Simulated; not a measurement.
# Molecular dynamics of Na3C4N4O4, charge -1

input.yaml

```yaml
accuracy: low
crystal:
  lattice:
    - [-3.709314, -2.141574, 5.115523]
    - [3.709314, -2.141574, 5.115523]
    - [0.0, 4.283147, 5.115523]
  atoms:
    - { symbol: Na, position: [0.49990581, 0.55703356, 0.39201214] }
    - { symbol: C, position: [0.97118306, 0.98743493, 0.90355813] }
    - { symbol: "N", position: [0.05783062, 0.09375155, -0.05696405] }
    - { symbol: O, position: [0.85319847, 0.93642982, 0.84069734] }
    - { symbol: Na, position: [0.96337976, 1.08571301, 0.40130397] }
    - { symbol: C, position: [0.51849845, 0.50949389, 0.92867104] }
    - { symbol: "N", position: [0.53270152, 0.6623131, -0.04717023] }
    - { symbol: O, position: [0.48714946, 0.37018382, 0.88095063] }
    - { symbol: C, position: [0.46928887, 1.02806855, 0.48049302] }
    - { symbol: "N", position: [0.55800784, 0.14967302, 0.48556215] }
    - { symbol: O, position: [0.38087979, 0.92707795, 0.42690695] }
    - { symbol: Na, position: [0.42704535, 1.09056789, 0.90236405] }
    - { symbol: C, position: [1.03193461, 0.48701396, 0.48674663] }
    - { symbol: "N", position: [0.08510814, 0.55058539, 0.58680158] }
    - { symbol: O, position: [0.94964764, 0.45436165, 0.36415228] }
total_charge: -1
basis:
  ecutwfc: 420.0
kpoints:
  mp_grid: { grid: [2, 2, 2] }
hamiltonian:
  xc: pbe
scf:
  occupations: { method: fermi_dirac, width: 0.05 }
  lower_state_search: "off"
md:
  timestep: 1
  n_steps: 140
  ensemble: nvt_langevin
  temperature: 1920.0
  initial_velocities: maxwell_boltzmann
  seed: 586149
  friction: 0.02
```

Run as:

```bash
$ dft run input.yaml --threads 1 --pin off --max-ram 3072MiB --backend cpu --events-out ev --progress --plain --runs-dir out
```

It goes on from the last frame of an earlier run, with new velocities.

Output, in part (step lines):

```
md step     0: t =     0.00 fs  T =  1792.0 K  F+E_penalty+E_count = -9267.44584615 eV  E_kin = 3.474509 eV  (12 SCF iters)
md step     1: t =     1.00 fs  T =  1664.9 K  F+E_penalty+E_count = -9267.48024588 eV  E_kin = 3.228148 eV  (10 SCF iters)
md step     2: t =     2.00 fs  T =  1759.9 K  F+E_penalty+E_count = -9267.39338049 eV  E_kin = 3.412229 eV  (10 SCF iters)
md step     3: t =     3.00 fs  T =  1736.6 K  F+E_penalty+E_count = -9267.19143994 eV  E_kin = 3.367169 eV  (10 SCF iters)
md step     4: t =     4.00 fs  T =  1631.9 K  F+E_penalty+E_count = -9267.04897007 eV  E_kin = 3.164031 eV  (9 SCF iters)
md step     5: t =     5.00 fs  T =  1582.2 K  F+E_penalty+E_count = -9267.11124429 eV  E_kin = 3.067746 eV  (8 SCF iters)
md step     6: t =     6.00 fs  T =  1692.8 K  F+E_penalty+E_count = -9267.33975898 eV  E_kin = 3.282234 eV  (8 SCF iters)
md step     7: t =     7.00 fs  T =  1650.0 K  F+E_penalty+E_count = -9267.54078948 eV  E_kin = 3.199177 eV  (8 SCF iters)
[... lines left out ...]
md step   139: t =   139.00 fs  T =  1659.7 K  F+E_penalty+E_count = -9265.78404985 eV  E_kin = 3.218065 eV  (8 SCF iters)
md step   140: t =   140.00 fs  T =  1730.8 K  F+E_penalty+E_count = -9265.95417948 eV  E_kin = 3.355804 eV  (10 SCF iters)
```

The steps, from the saved trajectory:

| time (fs) | T (K) | potential energy less start (eV) |
| --- | --- | --- |
| 0.0 | 1792 | 0.000 |
| 4.0 | 1632 | 0.397 |
| 8.0 | 1773 | -0.186 |
| 12.0 | 1685 | 0.193 |
| 16.0 | 1264 | 0.481 |
| 20.0 | 1431 | 0.082 |
| 24.0 | 1716 | 0.481 |
| 28.0 | 1541 | 1.064 |
| 32.0 | 1714 | 0.435 |
| 36.0 | 1705 | -0.053 |
| 40.0 | 2076 | -0.132 |
| 44.0 | 1480 | -0.334 |
| 48.0 | 1269 | 0.160 |
| 52.0 | 1318 | 0.030 |
| 56.0 | 1493 | -0.024 |
| 60.0 | 1250 | -0.015 |
| 64.0 | 1645 | -0.146 |
| 68.0 | 1577 | 0.335 |
| 72.0 | 1514 | 0.239 |
| 76.0 | 1099 | 1.108 |
| 80.0 | 1554 | 0.123 |
| 84.0 | 1709 | 0.012 |
| 88.0 | 1558 | 0.463 |
| 92.0 | 1522 | 0.784 |
| 96.0 | 1684 | 0.418 |
| 100.0 | 1463 | 1.426 |
| 104.0 | 1705 | 1.027 |
| 108.0 | 1775 | 0.500 |
| 112.0 | 1582 | 0.616 |
| 116.0 | 1235 | 0.879 |
| 120.0 | 1658 | 0.442 |
| 124.0 | 1505 | 0.720 |
| 128.0 | 1398 | 1.538 |
| 132.0 | 1641 | 1.090 |
| 136.0 | 1811 | 1.368 |
| 140.0 | 1731 | 1.492 |

All steps were run. The mean temperature of the second half is 18 % below the set value. A run of 0.14 ps of so small a system gives no equilibrium averages. Limits of this set-up: coarse k mesh, low accuracy level, charged cell in a uniform background, uncorrected.

Mean squared displacements from the first frame to the last, about the centre of mass: Na 0.46 Å², C 0.28 Å², N 0.39 Å², O 0.75 Å².

Last frame:

```xyz
15
Lattice="-3.7093 -2.1416 5.1155 3.7093 -2.1416 5.1155 0.0000 4.2831 5.1155" Properties=species:S:1:pos:R:3
Na -0.425 -0.211 7.889
C 0.287 -0.647 14.824
N -0.515 -0.362 0.235
O 1.074 -0.757 13.891
Na 0.483 -2.548 12.485
C 0.275 1.896 9.460
N 0.207 -2.201 5.573
O 0.276 2.002 8.311
C 2.064 -1.498 9.938
N -1.355 0.584 6.014
O 1.596 -1.061 8.727
Na 1.643 0.760 12.476
C -1.889 -1.665 9.953
N 2.347 0.885 5.864
O -2.663 -1.894 8.975
```

Time of the run: 11 min on 1 CPU thread of a shared host.
